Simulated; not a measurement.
# CdTe: the cost of one run

Computed with an electronic-structure code (DFT PBE, scalar-relativistic, plane waves, PAW, unless a step's input says otherwise).

4 further runs of the same task are left out: 3 that didn't finish, 1 set aside as unsound or not needed.

**1. The starting structure**

It takes space group P6_3mc (No. 186, hexagonal). Conventional cell: a = 3.844 Å, b = 3.844 Å, c = 6.305 Å, α = 90.00°, β = 90.00°, γ = 120.00°. Around Zn (site symmetry 3m) lie 4 S at 2.36 Å. S (site symmetry 3m) is surrounded by 4 Zn at 2.36 Å.

As a file:

```
Zn S
1.0
     3.84408    0.00000    0.00000
    -1.92204    3.32907    0.00000
     0.00000    0.00000    6.30459
Zn S
2 2
Direct
  0.33333 0.66667 0.00027
  0.66667 0.33333 0.50027
  0.33333 0.66667 0.37473
  0.66667 0.33333 0.87473
```

It goes back to an entry of the Materials Project.

This cell was relaxed beforehand with the same method: volume 20.17 Å³/atom, gap on the mesh 2.08 eV.

**2. S → Te, Zn → Cd: the starting cell**

CdTe starts from the relaxed positions of ZnS, with all lengths scaled by 1.156, a guess from tabulated radii.

**3. Probe: one point at the start (CdTe)**

input.yaml reads:

```yaml
crystal:
  lattice:
    - [4.4434378978, 0.0, 0.0]
    - [-2.2217189489, 3.8481300996, 0.0]
    - [0.0, 0.0, 7.2875868522]
  atoms:
    - { symbol: Cd, position: [0.3333333333, 0.6666666667, 0.0002659641] }
    - { symbol: Cd, position: [0.6666666667, 0.3333333333, 0.5002659641] }
    - { symbol: Te, position: [0.3333333333, 0.6666666667, 0.3747340359] }
    - { symbol: Te, position: [0.6666666667, 0.3333333333, 0.8747340359] }
basis:
  ecutwfc: 420
kpoints:
  mp_grid: { grid: [6, 6, 4] }
hamiltonian:
  xc: pbe
scf:
  occupations: { method: gaussian, width: 0.1 }
output:
  forces: true
  stress: true
  eigenvalues: true
```

On the command line:

```bash
dft run input.yaml --threads 1 --pin off --max-ram 2560MiB --backend cpu --events-out ev --progress --plain --runs-dir out
```

What time and memory should one allow on 1 thread of Arm Neoverse N1, shared host?

About 17 s, with a peak of 0.39 GiB.
